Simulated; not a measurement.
## Nudged elastic band run: Y₈Al₄Si₈H₂C

The input (input.yaml):

```yaml
crystal:
  lattice:
    - [7.031501, 0.0, 0.0]
    - [0.0, 8.663, 0.0]
    - [0.0, 0.0, 17.925544]
  atoms:
    - { symbol: "Y", position: [0.67861078, 0.20411078, 0.13924148] }
    - { symbol: "Y", position: [0.67815058, 0.79550502, 0.13980199] }
    - { symbol: Al, position: [0.0, 0.0, 0.0557863] }
    - { symbol: Si, position: [0.98606037, -0.00013318, 0.19613611] }
    - { symbol: Si, position: [0.3595343, 0.0, 0.0946089] }
    - { symbol: "Y", position: [0.17856185, 0.70355929, 0.13958576] }
    - { symbol: "Y", position: [0.17942239, 0.29716743, 0.13957038] }
    - { symbol: Al, position: [0.5, 0.5, 0.0557863] }
    - { symbol: Si, position: [0.4852384, 0.50109555, 0.19792734] }
    - { symbol: Si, position: [0.8595343, 0.5, 0.0946089] }
    - { symbol: "Y", position: [1.01208602, 0.20975645, 0.32950021] }
    - { symbol: "Y", position: [1.00468441, 0.78394485, 0.33089957] }
    - { symbol: Al, position: [0.34309077, -0.00088263, 0.23727171] }
    - { symbol: Si, position: [0.30414274, -0.00380661, 0.3778849] }
    - { symbol: Si, position: [0.70783658, 0.00147184, 0.2759343] }
    - { symbol: "Y", position: [0.52498385, 0.7170006, 0.33476099] }
    - { symbol: "Y", position: [0.50433858, 0.27975165, 0.3283511] }
    - { symbol: Al, position: [0.84277915, 0.49914823, 0.23867931] }
    - { symbol: Si, position: [0.79616063, 0.47503137, 0.3838758] }
    - { symbol: Si, position: [0.20898349, 0.49976053, 0.28062057] }
    - { symbol: C, position: [0.79095607, 0.67745022, 0.42617575] }
    - { symbol: H, position: [0.91610214, 0.70842915, 0.46100355] }
    - { symbol: H, position: [0.6694485, 0.69564777, 0.46463303] }
basis:
  ecutwfc: 420.0
kpoints:
  mp_grid: { grid: [4, 3, 1] }
hamiltonian:
  xc: pbe
scf:
  occupations: { method: gaussian, width: 0.1 }
  lower_state_search: "off"
neb:
  images: 5
  f_tol: 0.05
  initial_path: idpp
  max_iterations: 62
  spring: 1.0
  constraints: [{ sites: [2, 4, 7, 9] }]
  final_atoms:
    - { symbol: "Y", position: [0.67872694, 0.20536577, 0.14084305] }
    - { symbol: "Y", position: [0.68064205, 0.79730531, 0.1390295] }
    - { symbol: Al, position: [0.0, 0.0, 0.05578631] }
    - { symbol: Si, position: [0.98735846, 0.00010301, 0.19679313] }
    - { symbol: Si, position: [0.35953433, 0.0, 0.09460887] }
    - { symbol: "Y", position: [0.17756618, 0.70512061, 0.13892929] }
    - { symbol: "Y", position: [0.17835555, 0.29760545, 0.13631945] }
    - { symbol: Al, position: [0.49999999, 0.5, 0.05578631] }
    - { symbol: Si, position: [0.48877323, 0.50017918, 0.19739456] }
    - { symbol: Si, position: [0.85953432, 0.5, 0.09460887] }
    - { symbol: "Y", position: [1.02192479, 0.21631308, 0.32454123] }
    - { symbol: "Y", position: [1.01258725, 0.78618319, 0.33124551] }
    - { symbol: Al, position: [0.3446614, 0.01080718, 0.237625] }
    - { symbol: Si, position: [0.29783518, 0.0023868, 0.37723439] }
    - { symbol: Si, position: [0.71067501, 0.00347364, 0.27944376] }
    - { symbol: "Y", position: [0.5016951, 0.71941967, 0.32824419] }
    - { symbol: "Y", position: [0.51771859, 0.29445625, 0.33927713] }
    - { symbol: Al, position: [0.84484069, 0.50461461, 0.23881848] }
    - { symbol: Si, position: [0.8247052, 0.50145424, 0.39528298] }
    - { symbol: Si, position: [0.20824922, 0.50174568, 0.27431166] }
    - { symbol: C, position: [0.57384549, 0.52702741, 0.41121079] }
    - { symbol: H, position: [0.81559218, 0.30700635, 0.39614106] }
    - { symbol: H, position: [0.50553663, 0.53991021, 0.46618839] }
  order_check: true
```

Run as:

```bash
$ dft run input.yaml --threads 4 --pin off --max-ram 10240MiB --backend cpu --events-out ev --progress --plain --runs-dir out
```

Output, in part (warnings, iteration lines):

```
NEB end point (image 0): max|allowed force component| = 1.269e-2 eV/Å (the criterion of neb.relax_end_points is 1.000e-2)
NEB end point (image 6): max|allowed force component| = 2.918e-2 eV/Å (the criterion of neb.relax_end_points is 1.000e-2)
NEB iter   1: max|band force component| = 3.414e0 eV/Å  barrier→ = 3.6092 eV  barrier← = 2.6876 eV  Δτ_max = 0.2000 Å  (59 SCF iters)
NEB iter   2: max|band force component| = 1.839e0 eV/Å  barrier→ = 2.7760 eV  barrier← = 1.8544 eV  Δτ_max = 0.2000 Å  (42 SCF iters)
NEB iter   3: max|band force component| = 5.438e0 eV/Å  barrier→ = 2.3863 eV  barrier← = 1.4646 eV  Δτ_max = 0.1020 Å  (40 SCF iters)
NEB iter   4: max|band force component| = 1.143e0 eV/Å  barrier→ = 2.1462 eV  barrier← = 1.2246 eV  Δτ_max = 0.2000 Å  (38 SCF iters)
NEB iter   5: max|band force component| = 6.397e-1 eV/Å  barrier→ = 1.8601 eV  barrier← = 0.9385 eV  Δτ_max = 0.2000 Å  (39 SCF iters)
NEB iter   6: max|band force component| = 8.019e-1 eV/Å  barrier→ = 1.7062 eV  barrier← = 0.7846 eV  Δτ_max = 0.0998 Å  (41 SCF iters)
NEB iter   7: max|band force component| = 5.243e-1 eV/Å  barrier→ = 1.6121 eV  barrier← = 0.6904 eV  Δτ_max = 0.1004 Å  (38 SCF iters)
NEB iter   8: max|band force component| = 5.527e-1 eV/Å  barrier→ = 1.5260 eV  barrier← = 0.6044 eV  Δτ_max = 0.1001 Å  (40 SCF iters)
[... lines left out ...]
NEB iter  33: max|band force component| = 1.622e-1 eV/Å  barrier→ = 1.7857 eV  barrier← = 0.8641 eV  CI = image 4  Δτ_max = 0.0943 Å  (32 SCF iters)
NEB iter  34: max|band force component| = 6.364e-2 eV/Å  barrier→ = 1.7843 eV  barrier← = 0.8627 eV  CI = image 4  Δτ_max = 0.0689 Å  (31 SCF iters)
NEB iter  35: max|band force component| = 5.911e-2 eV/Å  barrier→ = 1.7843 eV  barrier← = 0.8627 eV  CI = image 4  Δτ_max = 0.0459 Å  (30 SCF iters)
```

The forces met the threshold. The profile has 2 maxima (images 1, 4) with wells between them (image 2): this band takes more than one step, which may be the mechanism or a detour left from its start path. Neighbouring images differ by up to 1.3 eV, so the band resolves the path poorly. By the program's own check the climbing image is of a kind that is not told: the force calls were inconclusive, a negative curvature could not be distinguished from the path's own, the only one lies far off the path, or fixed occupations may fill a level only in part (lowest curvatures found: -3.80 and 0.25 eV/Å²). Limits of this set-up: coarse k mesh, thin slab, slab without dipole correction.

Final band (atoms are numbered from 1 in the order of the input):

```json
{"image": "0", "path coordinate (Å)": "0.00", "energy (eV)": "0.00", "Y12–C21 (Å)": "2.45", "Y12–H22 (Å)": "2.50", "C21–H22 (Å)": "1.11"}
{"image": "1", "path coordinate (Å)": "2.22", "energy (eV)": "0.51", "Y12–C21 (Å)": "2.91", "Y12–H22 (Å)": "3.30", "C21–H22 (Å)": "1.10"}
{"image": "2", "path coordinate (Å)": "4.43", "energy (eV)": "0.15", "Y12–C21 (Å)": "4.08", "Y12–H22 (Å)": "3.97", "C21–H22 (Å)": "1.13"}
{"image": "3", "path coordinate (Å)": "6.65", "energy (eV)": "0.50", "Y12–C21 (Å)": "4.30", "Y12–H22 (Å)": "4.53", "C21–H22 (Å)": "1.10"}
{"image": "4", "path coordinate (Å)": "8.86", "energy (eV)": "1.78", "Y12–C21 (Å)": "4.22", "Y12–H22 (Å)": "2.72", "C21–H22 (Å)": "1.74"}
{"image": "5", "path coordinate (Å)": "11.21", "energy (eV)": "1.00", "Y12–C21 (Å)": "4.32", "Y12–H22 (Å)": "2.98", "C21–H22 (Å)": "3.06"}
{"image": "6", "path coordinate (Å)": "13.55", "energy (eV)": "0.92", "Y12–C21 (Å)": "4.08", "Y12–H22 (Å)": "4.53", "C21–H22 (Å)": "2.57"}
```

Run time: 42 min on 4 threads of Intel(R) Xeon(R) Platinum 8559C (Emerald Rapids), with other jobs on the host, peak memory 6.7 GiB.
